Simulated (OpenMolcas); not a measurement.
**Re³⁺ among point charges: CASSCF and CASPT2 levels and susceptibility**

Aim: the splitting of the states of Re³⁺ in the field of 5 point charges, its lowest levels with spin-orbit coupling and its magnetic susceptibility.

The numbers are computed with OpenMolcas 26.06 (state-averaged CASSCF and CASPT2, spin-orbit coupling by RASSI with atomic mean-field integrals), except any that are marked as measured or tabulated.

## (1) Starting point

| Property | Result |
| --- | --- |
| Species | Re³⁺ (rhenium, Z = 75, 72 electrons) |
| Basis | ANO-RCC-VDZP [7s6p4d2f1g], 68 functions |
| Scalar Hamiltonian | DKH2, point nucleus |
| Inactive shells | 1s 2s 2p 3s 3p 3d 4s 4p 4d 4f 5s 5p |
| Active space | 4 electrons in 5 orbitals (5d) |
| Some configurations of this space | 5d⁴ |
| Orbitals | optimised for each spin and parity, averaged over all roots |

Outer shells as boxes (Hund's rule):

5d4
```
5d [↑ ][↑ ][↑ ][↑ ][  ]
```

The ion sits among 5 point charges of -2 e arranged as a trigonal bipyramid (D3h), 2.05 Å from the ion, with the axial distance 2.398 Å.

Each step is its own input file, run in one work folder so that later steps find the files of earlier ones. Labels, J, g values, rates, χT and fits are worked out afterwards by a script from the matrices that RASSI stores.

## (2) One- and two-electron integrals

The input, a.inp:

```
&GATEWAY
Coord
1

Re 0.0 0.0 0.0
Basis=ANO-RCC-VDZP
Group=NoSym
NoMove
AngMom=0.0 0.0 0.0
AMFI
XField
5 Angstrom 0
2.050000 0.000000 0.000000 -2.000000
-1.025000 1.775352 0.000000 -2.000000
-1.025000 -1.775352 0.000000 -2.000000
0.000000 0.000000 2.398500 -2.000000
0.000000 0.000000 -2.398500 -2.000000
&SEWARD
```

Standard output:

```text
Basis set label: RE.ANO-RCC...7S6P4D2F1G.

      Electronic valence basis set:
      ------------------
      Associated Effective Charge  75.000000 au
      Associated Actual Charge     75.000000 au
      Nuclear Model: Point charge

      Shell  nPrim  nBasis  Cartesian Spherical Contaminant
         s      24       7        X
         p      21       6        X
         d      15       4                 X
         f      11       2                 X
         g       4       1                 X
                  Relativistic Douglas-Kroll-Hess integrals:
                    - DKH order of Hamiltonian: 2
                    - DKH order of Properties : 0
                  Atomic mean-field integrals
```

## (3) CASSCF: quintets, 5 roots

The input, a.inp:

```
&RASSCF
FileOrb=start.orb
Symmetry=1
Spin=5
nActEl=4 0 0
Inactive=34
Ras2=5
CIRoot=5 5 1
SDav=5
CIMx=300
Iter=120 100
PrWF=0.3
OrbListing=Nothing
MaxOrb=0
>>> COPY $Project.JobIph JOB001
```

start.orb holds the contracted functions of the basis, ordered by shell, or the orbitals of the step before.

Standard output, shortened:

```text
[...]
      Number of active orbitals                  5
[...]
      Spin quantum number                      2.0
[...]
      Active orbitals                            5
[...]
      Number of CSFs                             5
      Number of root(s) required                 5
[...]
      Convergence after 13 iterations
[...]
      Natural orbitals and occupation numbers for root  1
      sym 1:   1.000000   1.000000   0.000000   1.000000   1.000000
      Natural orbitals and occupation numbers for root  2
      sym 1:   0.000000   1.000000   1.000000   1.000000   1.000000
      Natural orbitals and occupation numbers for root  3
      sym 1:  -0.000000   1.000000   1.000000   1.000000   1.000000
::    RASSCF root number  1 Total energy: -16682.12391795
::    RASSCF root number  2 Total energy: -16682.10663703
::    RASSCF root number  3 Total energy: -16682.10663703
::    RASSCF root number  4 Total energy: -16682.08718207
::    RASSCF root number  5 Total energy: -16682.08718207
```

## (4) Reference wave functions, triplets, 45 roots

The input, a.inp:

```
&RASSCF
FileOrb=start.orb
Symmetry=1
Spin=3
nActEl=4 0 0
Inactive=34
Ras2=5
CIRoot=45 45 1
SDav=45
CIMx=300
Iter=120 100
PrWF=0.3
OrbListing=Nothing
MaxOrb=0
>>> COPY $Project.JobIph JOB002
```

Standard output, shortened:

```text
[...]
      Number of active orbitals                  5
[...]
      Spin quantum number                      1.0
[...]
      Active orbitals                            5
[...]
      Number of CSFs                            45
      Number of root(s) required                45
[...]
      Convergence after  9 iterations
[...]
      Natural orbitals and occupation numbers for root  1
      sym 1:   0.582228   1.407951   0.019641   1.407951   0.582228
      Natural orbitals and occupation numbers for root  2
      sym 1:   0.578627   1.410547   0.021652   1.410547   0.578627
      Natural orbitals and occupation numbers for root  3
      sym 1:   0.527282   1.495112   0.045932   1.437027   0.494648
::    RASSCF root number  1 Total energy: -16682.06660741
::    RASSCF root number  2 Total energy: -16682.06477200
::    RASSCF root number  3 Total energy: -16682.06144481
[...]
::    RASSCF root number 27 Total energy: -16682.00311128
::    RASSCF root number 28 Total energy: -16681.99902162
::    RASSCF root number 29 Total energy: -16681.98818217
::    RASSCF root number 30 Total energy: -16681.98818217
```

## (5) Reference wave functions, singlets, 50 roots

The input, a.inp:

```
&RASSCF
FileOrb=start.orb
Symmetry=1
Spin=1
nActEl=4 0 0
Inactive=34
Ras2=5
CIRoot=50 50 1
SDav=50
CIMx=300
Iter=120 100
PrWF=0.3
OrbListing=Nothing
MaxOrb=0
>>> COPY $Project.JobIph JOB003
```

Standard output, shortened:

```text
[...]
      Number of active orbitals                  5
[...]
      Spin quantum number                      0.0
[...]
      Active orbitals                            5
[...]
      Number of CSFs                            50
      Number of root(s) required                50
[...]
      Convergence after  9 iterations
[...]
      Natural orbitals and occupation numbers for root  1
      sym 1:   0.300741   0.025508   1.686505   1.686505   0.300741
      Natural orbitals and occupation numbers for root  2
      sym 1:   0.515040   0.045495   1.462212   1.462212   0.515041
      Natural orbitals and occupation numbers for root  3
      sym 1:   0.512191   0.042682   1.466468   1.466468   0.512192
::    RASSCF root number  1 Total energy: -16682.03752822
::    RASSCF root number  2 Total energy: -16682.02980421
::    RASSCF root number  3 Total energy: -16682.02923335
[...]
::    RASSCF root number 27 Total energy: -16681.95384592
::    RASSCF root number 28 Total energy: -16681.95301169
::    RASSCF root number 29 Total energy: -16681.94295643
::    RASSCF root number 30 Total energy: -16681.94142687
```

## (6) RASSI: spin-orbit coupling between the states

The input, a.inp:

```
&RASSI
NrOfJobIphs=3 5 45 50
1 2 3 4 5
1 2 3 4 5 6 7 8 9 10 11 12 13 14 15 16 17 18 19 20 21 22 23 24 25 26 27
28 29 30 31 32 33 34 35 36 37 38 39 40 41 42 43 44 45
1 2 3 4 5 6 7 8 9 10 11 12 13 14 15 16 17 18 19 20 21 22 23 24 25 26 27
28 29 30 31 32 33 34 35 36 37 38 39 40 41 42 43 44 45 46 47 48 49 50
IphNames
JOB001
JOB002
JOB003
EJob
SpinOrbit
DIPRint=1.0
SOCoupling=1000.0
Subsets=2
Property=9
'ANGMOM' 1 'ANGMOM' 2 'ANGMOM' 3 'MLTPL  1' 1 'MLTPL  1' 2 'MLTPL  1' 3
'AMFI' 1 'AMFI' 2 'AMFI' 3
SOProperty=3
'ANGMOM' 1 'ANGMOM' 2 'ANGMOM' 3
```

Standard output, shortened:

```text
SPIN-FREE ENERGIES:
  (Shifted by EMIN (a.u.) =     -16682.1239179522)
 SF State       Relative EMIN(au)   Rel lowest level(eV)    D:o, cm**(-1)      L_eff
     1             0.0000000000        0.0000000000              0.0000         2.0
     2             0.0172809260        0.4702379508           3792.7249         1.9
     3             0.0172809269        0.4702379754           3792.7251         1.9
     4             0.0367358820        0.9996342751           8062.5942         2.0
     5             0.0367358820        0.9996342751           8062.5942         2.0
     6             0.0573105428        1.5594993163          12578.2103         4.4
     7             0.0591459540        1.6094433986          12981.0364         4.4
     8             0.0624731443        1.6999808607          13711.2703         3.2
     9             0.0624731443        1.6999808607          13711.2703         3.2
    10             0.0739703576        2.0128359723          16234.6170         4.8
[...]
Eigenvalues of complex Hamiltonian:
   -----------------------------------
  (Shifted by EMIN (a.u.) =     -16682.1239179522)
 SO State       Relative EMIN(au)   Rel lowest level(eV)    D:o, cm**(-1)     J-value
     1            -0.0288306466        0.0000000000              0.0000         1.1
     2            -0.0181104484        0.2917114550           2352.8116         1.6
     3            -0.0181104484        0.2917114541           2352.8116         1.6
     4            -0.0131641217        0.4263078600           3438.4048         1.3
     5            -0.0094136313        0.5283639022           4261.5423         1.9
     6            -0.0094136314        0.5283639015           4261.5423         1.9
     7            -0.0070144490        0.5936489802           4788.1019         2.2
     8             0.0006004477        0.8008608746           6459.3786         2.1
     9             0.0006004478        0.8008608776           6459.3786         2.1
    10             0.0078377348        0.9977974905           8047.7795         2.1
    11             0.0078377356        0.9977975109           8047.7797         2.1
[...]
```

These steps: 22 s of run time, 1 thread, shared host.

States without spin-orbit coupling:

| state | degeneracy | E (cm-1) | free-ion L (%) |
| --- | --- | --- | --- |
| 5A1 | 1 | 0 | D (100) |
| 5E | 2 | 3793 | D (100) |
| 5E | 2 | 8063 | D (100) |
| 3A2 | 1 | 12578 | H (71) |
| 3A1 | 1 | 12981 | H (71) |
| 3E | 2 | 13711 | P (36) |
| 3E | 2 | 16235 | H (88) |
| 3E | 2 | 17591 | H (61) |
| 1A1 | 1 | 18960 | I (67) |
| 3A2 | 1 | 19059 | P (59) |
| 3A2 | 1 | 19352 | F (63) |
| 3A1 | 1 | 19738 | G (93) |
| 1A1 | 1 | 20656 | G (77) |
| 1A2 | 1 | 20781 | G (77) |
| 3E | 2 | 21492 | F (57) |
| 1E | 2 | 21660 | I (79) |
| 3E | 2 | 22438 | G (88) |
| 3E | 2 | 22443 | G (41) |
| 1A2 | 1 | 23327 | I (100) |
| 1A1 | 1 | 23341 | I (100) |
| triplet | 2 | 23357 | H (100) |
| 3E | 2 | 24670 | G (66) |
| 3A1 | 1 | 24893 | G (47) |
| 3A2 | 1 | 25130 | F (39) |

With spin-orbit coupling:

```tsv
E (cm-1)	Degeneracy	2S+1	g
0.0	1	5	
2353	2	5	0.00 0.00 3.55
3438	1	5	
4262	2	5	0.00 0.00 7.65
4788	1	5	
6459	2	5	0.00 0.00 0.54
8048	2	5	0.00 0.00 4.12
8919	1	5	
8990	1	5	
10082	2	5	0.00 0.00 11.24
11246	2	5	0.00 0.00 5.52
12117	1	5	
12436	1	5	
12855	2	5	0.00 0.00 5.09
12964	1	5	
12988	1	5	
13138	2	5	0.00 0.00 1.95
13995	1	3	
16012	2	3	0.00 0.00 2.92
16033	1	3	
16246	1	3	
16841	1	3	
18552	2	3	0.00 0.00 8.35
18719	2	3	0.00 0.00 1.84
```

The table of states holds 24 of 67 computed; the rest, higher up, is left out. Labels of spin-orbit levels are those of the rotation subgroup (D3 for D3h). Principal g values are given for doublets only; a zero marks a field direction without first-order Zeeman splitting.

Powder χT (cm³ K/mol): 0.00 at 2 K, 0.00 at 5 K, 0.01 at 10 K, 0.01 at 20 K, 0.03 at 50 K, 0.05 at 100 K, 0.08 at 150 K, 0.10 at 200 K, 0.13 at 250 K, 0.16 at 300 K.

## (7) CASPT2: IPEA 0.25, imaginary shift 0.1 (closed shells correlated: 4f 5s 5p)

The input, a.inp:

```
>>> COPY JOB001 $Project.JobIph
&CASPT2
Multistate=5 1 2 3 4 5
NoMult
Frozen=23
IPEA=0.25
Imaginary=0.1
MaxIter=60
WThr=0.0 0.3 0.05
PrWF=0.5
NoMix
>>> COPY JOB002 $Project.JobIph
&CASPT2
Multistate=45 1 2 3 4 5 6 7 8 9 10 11 12 13 14 15 16 17 18 19 20 21 22
23 24 25 26 27 28 29 30 31 32 33 34 35 36 37 38 39 40 41 42 43 44 45
NoMult
Frozen=23
IPEA=0.25
Imaginary=0.1
MaxIter=60
WThr=0.0 0.3 0.05
PrWF=0.5
NoMix
>>> COPY JOB003 $Project.JobIph
&CASPT2
Multistate=50 1 2 3 4 5 6 7 8 9 10 11 12 13 14 15 16 17 18 19 20 21 22
23 24 25 26 27 28 29 30 31 32 33 34 35 36 37 38 39 40 41 42 43 44 45 46
47 48 49 50
NoMult
Frozen=23
IPEA=0.25
Imaginary=0.1
MaxIter=60
WThr=0.0 0.3 0.05
PrWF=0.5
NoMix
```

Standard output, shortened:

```text
[...]
      Active orbitals                            5
[...]
      E2 (Variational):          -0.7637028945
      Total energy:          -16682.8876208467
[...]
::    CASPT2 Root  1     Total energy: -16682.88762085
::    CASPT2 Root  2     Total energy: -16682.87012160
[...]
::    CASPT2 Root 27     Total energy: -16682.72472091
::    CASPT2 Root 28     Total energy: -16682.73434875
::    CASPT2 Root 29     Total energy: -16682.72502545
::    CASPT2 Root 30     Total energy: -16682.72229447
```

Time for this run: 25 s (1 thread, shared host).

SS-CASPT2: lowest energy less the reference's lowest, -0.7637 hartree; reference weights 0.903 to 0.927.

States without spin-orbit coupling:

```
  state  degeneracy  E (cm-1)  free-ion L (%)
    5A1           1         0         D (100)
     5E           2      3843         D (100)
     5E           2      8247         D (100)
    3A2           1     12205          H (71)
     3E           2     12356          P (36)
    3A1           1     12473          H (71)
     3E           2     15451          H (88)
     3E           2     16447          H (61)
    3A2           1     16929          P (59)
    3A2           1     17309          F (63)
    3A1           1     18353          G (93)
    1A1           1     18495          I (67)
    1A1           1     19367          G (77)
    1A2           1     19415          G (77)
     3E           2     20231          F (57)
     1E           2     20915          I (79)
     3E           2     21154          G (88)
     3E           2     21189          G (41)
    1A2           1     22316         I (100)
    1A1           1     22352         I (100)
triplet           2     22677         H (100)
     3E           2     23075          G (66)
    3A1           1     23605          G (47)
    3A2           1     23731          F (39)
```

With spin-orbit coupling:

```csv
E (cm-1),Degeneracy,2S+1,g
0,1,5,
2680,2,5,0.00 0.00 3.53
3740,1,5,
4690,2,5,0.00 0.00 7.64
5180,1,5,
6910,2,5,0.00 0.00 0.56
8510,2,5,0.00 0.00 4.10
9300,1,5,
9360,1,5,
10430,2,5,0.00 0.00 11.15
11600,2,5,0.00 0.00 5.43
12480,1,5,
12490,1,5,
12960,2,5,0.00 0.00 4.80
13150,1,5,
13180,1,5,
13500,2,5,0.00 0.00 1.94
13680,1,5,
16030,1,3,
16130,2,3,0.00 0.00 3.26
16160,1,3,
16280,1,3,
17940,2,3,0.00 0.00 1.87
18360,2,3,0.00 0.00 8.28
```

Powder χT (cm³ K/mol): 0.00 at 2 K, 0.00 at 5 K, 0.00 at 10 K, 0.01 at 20 K, 0.02 at 50 K, 0.04 at 100 K, 0.07 at 150 K, 0.09 at 200 K, 0.11 at 250 K, 0.13 at 300 K.

## (8) The methods side by side

A. CASSCF
B. SS-CASPT2, IPEA 0.25, imaginary shift 0.1 (closed shells correlated: 4f 5s 5p)

```
method  ground state  first state of that spin (cm-1)  first gap with spin-orbit (cm-1)  χT at 300 K
     A           5A1                          5E 3793                            2352.8         0.16
     B           5A1                          5E 3843                            2676.7         0.13
```

## (9) Results

| quantity | value |
| --- | --- |
| method | SS-CASPT2, IPEA 0.25, imaginary shift 0.1 (closed shells correlated: 4f 5s 5p) |
| spin-free ground state | 5A1, 1-fold in its orbital part |
| first state of the same spin within the active space | 5E at 3840 cm⁻¹ |
| lowest level | 1-fold |
| next level | 2676.7 cm⁻¹ |
| χT at 300 K | 0.13 cm³ K/mol |
| effective moment at 300 K | 1.03 μB |

Cost by method:

```
                                                 method  time of its own steps  time with the reference
                                              A. CASSCF                   22 s                     22 s
B. SS-CASPT2, IPEA 0.25, imaginary shift 0.1, +4f 5s 5p                   25 s                     48 s
```

Times are of one thread on a shared host.

**Reading.** The spin-free ground state (5A1) comes to 100 % from free-ion D terms and keeps the highest spin of the shell. χT at 300 K is 0.13, against 3.01 cm³ K/mol for the spin alone, so spin-orbit coupling lowers it. An active space of the d shell alone favours high spin; real ions in strong fields can be low spin. CASPT2 does not keep the components of a term degenerate, and the means are used. The field of point charges can differ much from that of real complexes. With metal d orbitals alone active, the gaps between spin states are rough; where two lie within a few thousand cm-1, their order is open. This is an electrostatic model: the charges have no orbitals.

Run times: of two timed runs behind this, the shorter needed 22 s of wall time and the longer 25 s, on one thread (processor not recorded).
